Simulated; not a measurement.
# TiO2: C on a O site, part 3 of 4

What does C on a O site do to the electrons of TiO2? The defect is relaxed in a supercell and its densities are compared with the perfect crystal's.

DFT PBE, scalar-relativistic, plane waves, PAW. Earlier steps stand in the parts before.

### 5 Energy-resolved densities of the defect cell

Input file input.yaml:

```yaml
crystal:
  lattice:
    - [0.0, 0.0, 6.574804]
    - [5.94632, -6.574738, 0.0]
    - [5.94632, 6.574738, 0.0]
  atoms:
    - { symbol: Ti, position: [0.7496541729, 0.6163756945, 0.3668199232] }
    - { symbol: Ti, position: [0.2482118819, 0.6186644641, 0.8685110255] }
    - { symbol: Ti, position: [0.2840505548, 0.1258313097, 0.3757666617], spin: 0.05 }
    - { symbol: Ti, position: [0.7496994149, 0.1170363669, 0.8661536261] }
    - { symbol: Ti, position: [0.250508683, 0.8661369169, 0.1160533932], spin: 0.05 }
    - { symbol: Ti, position: [0.7482583752, 0.8674756967, 0.6159893765] }
    - { symbol: Ti, position: [0.7476755228, 0.3661412204, 0.1173313444] }
    - { symbol: Ti, position: [0.2520048111, 0.3719047005, 0.6216931042] }
    - { symbol: Ti, position: [0.7370206816, -0.013008929, 0.2366948102], spin: 0.03 }
    - { symbol: Ti, position: [0.2478256647, -0.0073689381, 0.7426160888], spin: 0.01 }
    - { symbol: Ti, position: [0.2475032196, 0.4926873973, 0.242417708], spin: 0.01 }
    - { symbol: Ti, position: [0.7487241895, 0.4914503382, 0.7412262595] }
    - { symbol: Ti, position: [0.2488707007, 0.2426691341, -0.0070380529] }
    - { symbol: Ti, position: [0.7673669409, 0.2415925123, 0.4914525958], spin: 0.01 }
    - { symbol: Ti, position: [0.7532898456, 0.7397911344, -0.010385491] }
    - { symbol: Ti, position: [0.2494017564, 0.7431724747, 0.492544954] }
    - { symbol: C, position: [0.0400530815, 1.0198218756, 0.2692478007], spin: 0.81 }
    - { symbol: O, position: [0.5533271171, 1.004055002, 0.7544793748] }
    - { symbol: O, position: [0.5533979419, 0.5047299957, 0.2537548881] }
    - { symbol: O, position: [0.053826718, 0.5048236495, 0.7546306122] }
    - { symbol: O, position: [0.7429277315, 0.0302733097, 0.4764167673], spin: 0.04 }
    - { symbol: O, position: [0.2454067176, 0.0299040879, 0.9777587995], spin: 0.02 }
    - { symbol: O, position: [0.2487207563, 0.5320836924, 0.4765558348] }
    - { symbol: O, position: [0.7487227189, 0.528552858, 0.9751614792] }
    - { symbol: O, position: [0.052319695, 0.7507929686, 0.0005154835] }
    - { symbol: O, position: [0.553566902, 0.7523685219, 0.5017327251] }
    - { symbol: O, position: [0.5534912499, 0.2519073235, 0.0021544845] }
    - { symbol: O, position: [0.0574330194, 0.2551897811, 0.5048953654], spin: 0.02 }
    - { symbol: O, position: [0.7429733046, 0.2266754393, 0.2799965589], spin: 0.04 }
    - { symbol: O, position: [0.2486627795, 0.2268158417, 0.7818376503] }
    - { symbol: O, position: [0.2454447215, 0.7281634114, 0.2796863528], spin: 0.02 }
    - { symbol: O, position: [0.748895558, 0.7254130424, 0.7782595695] }
    - { symbol: O, position: [0.2577883402, 0.2812952193, 0.227590232], spin: 0.02 }
    - { symbol: O, position: [0.7538886159, 0.2801458804, 0.7264872209] }
    - { symbol: O, position: [0.7503856333, 0.7760528945, 0.2230174488], spin: 0.03 }
    - { symbol: O, position: [0.2495020485, 0.7804964439, 0.7256449296] }
    - { symbol: O, position: [0.2496143865, 0.4759372615, 0.0302816439] }
    - { symbol: O, position: [0.7539308792, 0.4768263639, 0.529937708] }
    - { symbol: O, position: [0.7503044651, 0.9732624445, 0.0257622432], spin: 0.03 }
    - { symbol: O, position: [0.2577497345, 0.9778434353, 0.5310137602], spin: 0.02 }
    - { symbol: O, position: [0.9462960393, 0.7563867243, 0.5028322743] }
    - { symbol: O, position: [0.4447494586, 0.753166621, 1.0029202541], spin: 0.03 }
    - { symbol: O, position: [0.453487665, 0.2633454915, 0.5130303412] }
    - { symbol: O, position: [0.9461508354, 0.2531741925, 1.0060379359] }
    - { symbol: O, position: [0.946487344, 0.5014453197, 0.2533041296] }
    - { symbol: O, position: [0.4465884195, 0.5046785038, 0.7543786016] }
    - { symbol: O, position: [0.4383686868, -0.0020645337, 0.2474781504], spin: 0.03 }
    - { symbol: O, position: [0.9465128265, 0.003511067, 0.7512123327] }
magnetization:
  spin_polarized: true
basis:
  ecutwfc: 420
  fft_grid_basis: typed
kpoints:
  mp_grid: { grid: [2, 2, 2] }
hamiltonian:
  xc: pbe
  pseudopotentials: { kind: paw }
scf:
  occupations: { method: gaussian, width: 0.05 }
  n_extra_bands: 18
output:
  forces: true
  stress: false
  eigenvalues: true
  bader: false
  write_density: false
  volumetric_format: npy
  populations: true
  band_densities:
    - { e_range: [-0.82, -0.21] }
    - { e_range: [0.22, 0.83] }
    - { e_range: [0.2, 0.41] }
  dos:
    e_range: [-30, 8]
    de: 0.02
    method: { smearing: { sigma: 0.03, scheme: gaussian } }
    projected: { site_lists: { C: [C], O: [O], Ti: [Ti] } }
checkpoint:
  read: start.run
  write: ck
  compress: false
  write_wavefunctions: false
  write_every: 100000
```

On the command line:

```
$ dft run input.yaml --threads 4 --pin off --max-ram 10240MiB --backend cpu --events-out ev --progress --plain --runs-dir out
```

What it wrote, shortened:

```text
Warning: the band count 209 (scf.n_extra_bands) hosts the net moment |M| = 1.2700 μB (N_el = 382) but caps the reachable moment at 2·n_bands − N_el = 36.0000 μB, below the 240 bands that the automatic rule leaves for it — a moment growing past the seed, or the majority channel's smearing [...]
Warning: checkpoint.read: spin seed differs: saved d761c5e4efdd…, current c0d0a7502a26…; the loaded state replaces the seed-built initial guess (but the starting_ns of a DFT+U solve that opens without the state's occupation matrices), so the run may converge into the producing seed's [...]
Warning: RAYON_NUM_THREADS=4 ignored (pool sized by the plan → 4); use --threads N
[...]
    36      O      6.6417    -0.0007
    37      O      6.6384     0.0010
    38      O      6.6367     0.0340
    39      O      6.6357     0.0244
    40      O      6.6405     0.0000
    41      O      6.6288     0.0437
    42      O      6.6294     0.0032
    43      O      6.6410     0.0000
    44      O      6.6433     0.0018
    45      O      6.6388     0.0012
    46      O      6.6200     0.0281
    47      O      6.6434     0.0018
  spilling = 0.003258 (of n_electrons = 382.000000)
--- Band densities, each state counted as filled ---
  window                                       electrons  max residual (eV)  cut levels
  e_range: [-0.82, -0.21]            1.500000 + 0.500000             3.0e-6           0
  e_range: [0.22, 0.83]              0.000000 + 2.000000             1.5e-6           0
  e_range: [0.2, 0.41]               0.000000 + 1.000000             1.5e-6           0
```

Wall time 5.1 min (4 threads of Arm Neoverse N1, shared host); peak memory 3.3 GiB.

A state near the Fermi level.

- The state is localised: about 85 % lies on the atoms within 3.2 Å of the site, which are 30 % of all atoms; mostly on the C atom at the site (40 %) and three Ti atoms 2.1 Å from the site (25 % together).
- Its character is C 2p (40 %), Ti 3d (40 %) and O 2p (20 %).
- The window holds 1 spin-orbital, empty, all of one spin.
- The perfect supercell's gap is 1.8 eV at this level.

(Continued in part 4 of 4.)
